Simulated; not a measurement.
**GaH₄+ (singlet): PBE, BLYP, r2SCAN, B97M-V, PBE0, B3LYP, wB97M-V, B2PLYP over vertical spin and charge gaps, def2-QZVPP**

Aim: run GaH₄+ (singlet) with these functionals over vertical spin and charge gaps, and hold them against the top wave-function level at the same points.

The runs use an electronic-structure code, Gaussian basis; def2-QZVPP, all electrons in the functionals, frozen cores in the correlation of double hybrids and RPA.

To be run: PBE, BLYP, r2SCAN, B97M-V, PBE0, B3LYP, wB97M-V, B2PLYP, at charge 1, singlet; charge 0, doublet; charge 1, triplet (not every functional at every point).

6 further runs of the same task are left out: 1 that didn't finish, 5 set aside as unsound or not needed.

## 1. The geometry

The geometry is a PBE0/def2-TZVP stationary point (not a proven minimum). No spin-orbit coupling is included. The filled d shell of Ga may be among the frozen orbitals whatever the setting's name suggests.

5 atoms, charge 1, spin multiplicity 1.

Atoms are counted from 1 here; the program's logs count them from 0.

Bond lengths: Ga1–H2 1.527 Å, Ga1–H4 1.527 Å, H3–H5 0.765 Å. Angles: H2–Ga1–H4 169.3°.

No dispersion term is added; B97M-V, wB97M-V hold VV10 nonlocal correlation. B3LYP takes the VWN-RPA correlation.

The geometry shown and the zero of energy belong to the point charge 1, singlet. The yardstick, RCCSD(T), and other wave-function levels (R restricted, U unrestricted, valence and pair active spaces) come from earlier runs.

## 2. PBE, charge 1, singlet

The input, in.yaml:

```yaml
crystal:
  periodic: [false, false, false]
  atoms:
    - {symbol: Ga, position_ang: [0.000000, 0.000000, -0.055194]}
    - {symbol: H, position_ang: [0.000000, 1.520673, -0.197915]}
    - {symbol: H, position_ang: [0.000000, 0.382522, 2.106890]}
    - {symbol: H, position_ang: [0.000000, -1.520673, -0.197915]}
    - {symbol: H, position_ang: [0.000000, -0.382522, 2.106890]}
basis:
  gaussian: {orbitals: "def2-QZVPP.json"}
total_charge: 1
hamiltonian: {xc: {name: PBE}}
output: {orbitals: {seedname: orbitals}}
```

Launch:

```
$ dft run in.yaml --threads 1 --pin off --events-out ev --progress --plain --max-ram 2393MiB
```

Standard output:

```text
Functional definition: PBE
  name "PBE"
  cite "Perdew, Burke & Ernzerhof, Phys. Rev. Lett. 77, 3865 (1996) doi:10.1103/PhysRevLett.77.3865"
  parent pbe
  parameter kappa = 0.804
  parameter beta = 0.06672455060314922
  exchange = pbe_x(kappa = kappa, mu = beta*pi^2/3)
  correlation = pbe_c(beta = beta)
773 factors; their error is unknown
mean field evaluation 1: about -52425.4737 eV, gradient 3.0e1 eV
mean field evaluation 2: about -52425.5943 eV, gradient 4.3e1 eV
mean field evaluation 4: about -52427.0161 eV, gradient 1.0e0 eV
mean field evaluation 8: about -52427.0124 eV, gradient 1.3e-1 eV
mean field evaluation 16: about -52427.0124 eV, gradient 1.8e-5 eV
mean field -52427.01244607 eV, -1926.6571710876 hartree, gradient 1.8e-5 eV, S^2 0.000000; 0 other end points of the search recorded, 0 dependent functions left out
reference -52427.01248732 eV, -1926.6571726035 hartree; 17, 17 occupied and 192, 192 virtual orbitals, 773 factors
Total energy: -52427.01248732 eV, -1926.6571726035 hartree
```

Run time: 2.5 s. Hardware: 1 thread of Arm Neoverse V2, shared host.

## 3. PBE, charge 0, doublet

Edit in.yaml of step 2 so:

```diff
@@ -10,3 +10,3 @@
   gaussian: {orbitals: "def2-QZVPP.json"}
-total_charge: 1
+magnetization: {spin_polarized: true, initial_magnetization: 1}
 hamiltonian: {xc: {name: PBE}}
```

The command is unchanged.

Standard output:

```text
Functional definition: PBE
  name "PBE"
  cite "Perdew, Burke & Ernzerhof, Phys. Rev. Lett. 77, 3865 (1996) doi:10.1103/PhysRevLett.77.3865"
  parent pbe
  parameter kappa = 0.804
  parameter beta = 0.06672455060314922
  exchange = pbe_x(kappa = kappa, mu = beta*pi^2/3)
  correlation = pbe_c(beta = beta)
773 factors; their error is unknown
mean field evaluation 1: about -52431.7037 eV, gradient 2.5e1 eV
mean field evaluation 2: about -52431.0739 eV, gradient 4.0e1 eV
mean field evaluation 4: about -52433.1591 eV, gradient 3.7e-1 eV
mean field evaluation 8: about -52433.1538 eV, gradient 7.5e-2 eV
mean field evaluation 16: about -52431.9308 eV, gradient 3.5e0 eV
mean field -52433.15382160 eV, -1926.8828624755 hartree, gradient 6.2e-5 eV, S^2 0.753477; 0 other end points of the search recorded, 0 dependent functions left out
reference -52433.15387318 eV, -1926.8828643712 hartree; 18, 17 occupied and 191, 192 virtual orbitals, 773 factors
Total energy: -52433.15387318 eV, -1926.8828643712 hartree
```

It took 5.5 s on 1 thread of Arm Neoverse V2, shared host.

From the report: ⟨S²⟩ of the determinant 0.753 (pure doublet: 0.75).

From charge 1, singlet: -6.141 eV.

## 4. BLYP, charge 1, singlet

Edit in.yaml of step 3 so:

```diff
@@ -10,4 +10,3 @@
   gaussian: {orbitals: "def2-QZVPP.json"}
-magnetization: {spin_polarized: true, initial_magnetization: 1}
-hamiltonian: {xc: {name: PBE}}
-output: {orbitals: {seedname: orbitals}}
+total_charge: 1
+hamiltonian: {xc: {name: BLYP}}
```

Same command.

Standard output:

```text
Functional definition: BLYP
  name "BLYP"
  cite "Becke, Phys. Rev. A 38, 3098 (1988) doi:10.1103/PhysRevA.38.3098"
  cite "Lee, Yang & Parr, Phys. Rev. B 37, 785 (1988) doi:10.1103/PhysRevB.37.785"
  parameter beta = 0.0042
  parameter a = 0.04918
  parameter b = 0.132
  parameter c = 0.2533
  parameter d = 0.349
  exchange = b88_x(beta = beta)
  correlation = lyp_c(a = a, b = b, c = c, d = d)
773 factors; their error is unknown
mean field evaluation 1: about -52435.3067 eV, gradient 3.2e1 eV
mean field evaluation 2: about -52435.4047 eV, gradient 4.7e1 eV
mean field evaluation 4: about -52437.1044 eV, gradient 9.8e-1 eV
mean field evaluation 8: about -52437.1005 eV, gradient 1.3e-1 eV
mean field evaluation 16: about -52437.1006 eV, gradient 1.9e-5 eV
mean field -52437.10055531 eV, -1927.0279022644 hartree, gradient 1.9e-5 eV, S^2 0.000000; 0 other end points of the search recorded, 0 dependent functions left out
reference -52437.10084867 eV, -1927.0279130451 hartree; 17, 17 occupied and 192, 192 virtual orbitals, 773 factors
Total energy: -52437.10084867 eV, -1927.0279130451 hartree
```

It took 3.1 s on 1 thread of Arm Neoverse V2, shared host.

## 5. BLYP, charge 0, doublet

Edit in.yaml of step 4 so:

```diff
@@ -10,3 +10,3 @@
   gaussian: {orbitals: "def2-QZVPP.json"}
-total_charge: 1
+magnetization: {spin_polarized: true, initial_magnetization: 1}
 hamiltonian: {xc: {name: BLYP}}
```

The command is unchanged.

Standard output:

```text
Functional definition: BLYP
  name "BLYP"
  cite "Becke, Phys. Rev. A 38, 3098 (1988) doi:10.1103/PhysRevA.38.3098"
  cite "Lee, Yang & Parr, Phys. Rev. B 37, 785 (1988) doi:10.1103/PhysRevB.37.785"
  parameter beta = 0.0042
  parameter a = 0.04918
  parameter b = 0.132
  parameter c = 0.2533
  parameter d = 0.349
  exchange = b88_x(beta = beta)
  correlation = lyp_c(a = a, b = b, c = c, d = d)
773 factors; their error is unknown
mean field evaluation 1: about -52441.4456 eV, gradient 2.7e1 eV
mean field evaluation 2: about -52440.7413 eV, gradient 4.3e1 eV
mean field evaluation 4: about -52443.1093 eV, gradient 3.9e-1 eV
mean field evaluation 8: about -52443.1038 eV, gradient 7.8e-2 eV
mean field evaluation 16: about -52443.1038 eV, gradient 7.8e-6 eV
mean field -52443.10383508 eV, -1927.2485187267 hartree, gradient 7.8e-6 eV, S^2 0.752206; 0 other end points of the search recorded, 0 dependent functions left out
reference -52443.10415125 eV, -1927.2485303456 hartree; 18, 17 occupied and 191, 192 virtual orbitals, 773 factors
Total energy: -52443.10415125 eV, -1927.2485303456 hartree
```

Wall time 6 s (1 thread of Arm Neoverse V2, shared host).

From the report: ⟨S²⟩ of the determinant 0.752 (pure doublet: 0.75).

From charge 1, singlet: -6.003 eV.

## 6. r2SCAN, charge 1, singlet

Edit in.yaml of step 5 so:

```diff
@@ -10,3 +10,3 @@
   gaussian: {orbitals: "def2-QZVPP.json"}
-magnetization: {spin_polarized: true, initial_magnetization: 1}
-hamiltonian: {xc: {name: BLYP}}
+total_charge: 1
+hamiltonian: {xc: {name: r2SCAN}}
```

Same command.

Standard output:

```text
Functional definition: r2SCAN
  name "r2SCAN"
  cite "Furness, Kaplan, Ning, Perdew & Sun, J. Phys. Chem. Lett. 11, 8208 (2020) doi:10.1021/acs.jpclett.0c02405"
  cite "Furness, Kaplan, Ning, Perdew & Sun, J. Phys. Chem. Lett. 11, 9248 (2020) doi:10.1021/acs.jpclett.0c03077"
  parent r2scan
  parameter k0 = 0.174
  parameter k1 = 0.065
  parameter a1 = 4.9479
  exchange = r2scan_x(k0 = k0, k1 = k1, a1 = a1)
  correlation = r2scan_c
773 factors; their error is unknown
mean field evaluation 1: about -52433.8231 eV, gradient 2.2e1 eV
mean field evaluation 2: about -52434.1435 eV, gradient 2.8e1 eV
mean field evaluation 4: about -52434.7474 eV, gradient 8.4e-1 eV
mean field evaluation 8: about -52434.7409 eV, gradient 1.5e-2 eV
mean field -52434.74091211 eV, -1926.9411869761 hartree, gradient 2.0e-5 eV, S^2 0.000000; 0 other end points of the search recorded, 0 dependent functions left out
reference -52434.74092497 eV, -1926.9411874486 hartree; 17, 17 occupied and 192, 192 virtual orbitals, 773 factors
Total energy: -52434.74092497 eV, -1926.9411874486 hartree
```

Wall time 4.3 s (1 thread of Arm Neoverse V2, shared host).

## 7. r2SCAN, charge 0, doublet

Edit in.yaml of step 6 so:

```diff
@@ -10,3 +10,3 @@
   gaussian: {orbitals: "def2-QZVPP.json"}
-total_charge: 1
+magnetization: {spin_polarized: true, initial_magnetization: 1}
 hamiltonian: {xc: {name: r2SCAN}}
```

The command is unchanged.

Standard output:

```text
Functional definition: r2SCAN
  name "r2SCAN"
  cite "Furness, Kaplan, Ning, Perdew & Sun, J. Phys. Chem. Lett. 11, 8208 (2020) doi:10.1021/acs.jpclett.0c02405"
  cite "Furness, Kaplan, Ning, Perdew & Sun, J. Phys. Chem. Lett. 11, 9248 (2020) doi:10.1021/acs.jpclett.0c03077"
  parent r2scan
  parameter k0 = 0.174
  parameter k1 = 0.065
  parameter a1 = 4.9479
  exchange = r2scan_x(k0 = k0, k1 = k1, a1 = a1)
  correlation = r2scan_c
773 factors; their error is unknown
mean field evaluation 1: about -52440.0827 eV, gradient 1.9e1 eV
mean field evaluation 2: about -52439.9656 eV, gradient 2.8e1 eV
mean field evaluation 4: about -52441.0016 eV, gradient 3.2e-1 eV
mean field evaluation 8: about -52440.9947 eV, gradient 8.1e-2 eV
mean field evaluation 16: about -52440.9947 eV, gradient 1.4e-5 eV
mean field -52440.99471596 eV, -1927.1710100288 hartree, gradient 1.4e-5 eV, S^2 0.758647; 1 other end points of the search recorded, 0 dependent functions left out
reference -52440.99473924 eV, -1927.1710108841 hartree; 18, 17 occupied and 191, 192 virtual orbitals, 773 factors
Total energy: -52440.99473924 eV, -1927.1710108841 hartree
```

It took 12 s on 1 thread of Arm Neoverse V2, shared host; peak memory 0.26 GiB.

From the report: ⟨S²⟩ of the determinant 0.759 (pure doublet: 0.75).

From charge 1, singlet: -6.254 eV.

## 8. B97M-V, charge 1, singlet

Edit in.yaml of step 7 so:

```diff
@@ -10,3 +10,3 @@
   gaussian: {orbitals: "def2-QZVPP.json"}
-magnetization: {spin_polarized: true, initial_magnetization: 1}
-hamiltonian: {xc: {name: r2SCAN}}
+total_charge: 1
+hamiltonian: {xc: {name: B97M-V}}
```

Launched as before.

Standard output, shortened:

```text
Functional definition: B97M-V
  name "B97M-V"
  cite "Mardirossian & Head-Gordon, J. Chem. Phys. 142, 074111 (2015) doi:10.1063/1.4907719"
  cite "Becke, J. Chem. Phys. 107, 8554 (1997) doi:10.1063/1.475007"
  cite "Vydrov & Van Voorhis, J. Chem. Phys. 133, 244103 (2010) doi:10.1063/1.3521275"
  # Of w^i u^j: cxij and so on, Table III.
[...]
  gx(w, u) = cx00 + cx01*u + cx02*u^2 + (cx10 + cx11*u)*w
  gss(w, u) = css00 + css02*u^2 + css10*w + (css32*w^3 + css42*w^4)*u^2
  gos(w, u) = cos00 + cos01*u + cos03*u^3 + cos10*w + cos32*w^3*u^2
[...]
      + integral(e_c_pw_mod_opposite_spin*gos(b97_w_opposite, b97_u_opposite)) + vv10(b, c)
773 factors; their error is unknown
[...]
mean field -52425.18993643 eV, -1926.5901950936 hartree, gradient 3.7e-5 eV, S^2 0.000000; 0 other end points of the search recorded, 0 dependent functions left out
reference -52425.18999619 eV, -1926.5901972897 hartree; 17, 17 occupied and 192, 192 virtual orbitals, 773 factors
Total energy: -52425.18999619 eV, -1926.5901972897 hartree
```

It took 15 s on 1 thread of Arm Neoverse V2, shared host; peak memory 0.25 GiB.

## 9. B97M-V, charge 0, doublet

Edit in.yaml of step 8 so:

```diff
@@ -10,3 +10,3 @@
   gaussian: {orbitals: "def2-QZVPP.json"}
-total_charge: 1
+magnetization: {spin_polarized: true, initial_magnetization: 1}
 hamiltonian: {xc: {name: B97M-V}}
```

The command is unchanged.

Standard output, shortened:

```text
Functional definition: B97M-V
  name "B97M-V"
  cite "Mardirossian & Head-Gordon, J. Chem. Phys. 142, 074111 (2015) doi:10.1063/1.4907719"
  cite "Becke, J. Chem. Phys. 107, 8554 (1997) doi:10.1063/1.475007"
  cite "Vydrov & Van Voorhis, J. Chem. Phys. 133, 244103 (2010) doi:10.1063/1.3521275"
  # Of w^i u^j: cxij and so on, Table III.
[...]
  gx(w, u) = cx00 + cx01*u + cx02*u^2 + (cx10 + cx11*u)*w
  gss(w, u) = css00 + css02*u^2 + css10*w + (css32*w^3 + css42*w^4)*u^2
  gos(w, u) = cos00 + cos01*u + cos03*u^3 + cos10*w + cos32*w^3*u^2
[...]
      + integral(e_c_pw_mod_opposite_spin*gos(b97_w_opposite, b97_u_opposite)) + vv10(b, c)
773 factors; their error is unknown
[...]
mean field -52431.21343446 eV, -1926.8115545637 hartree, gradient 8.5e-5 eV, S^2 0.752965; 0 other end points of the search recorded, 0 dependent functions left out
reference -52431.21350917 eV, -1926.8115573092 hartree; 18, 17 occupied and 191, 192 virtual orbitals, 773 factors
Total energy: -52431.21350917 eV, -1926.8115573092 hartree
```

Wall time 21 s (1 thread of Arm Neoverse V2, shared host); peak memory 0.35 GiB.

From the report: ⟨S²⟩ of the determinant 0.753 (pure doublet: 0.75).

From charge 1, singlet: -6.024 eV.

[end of part 1 of 2]
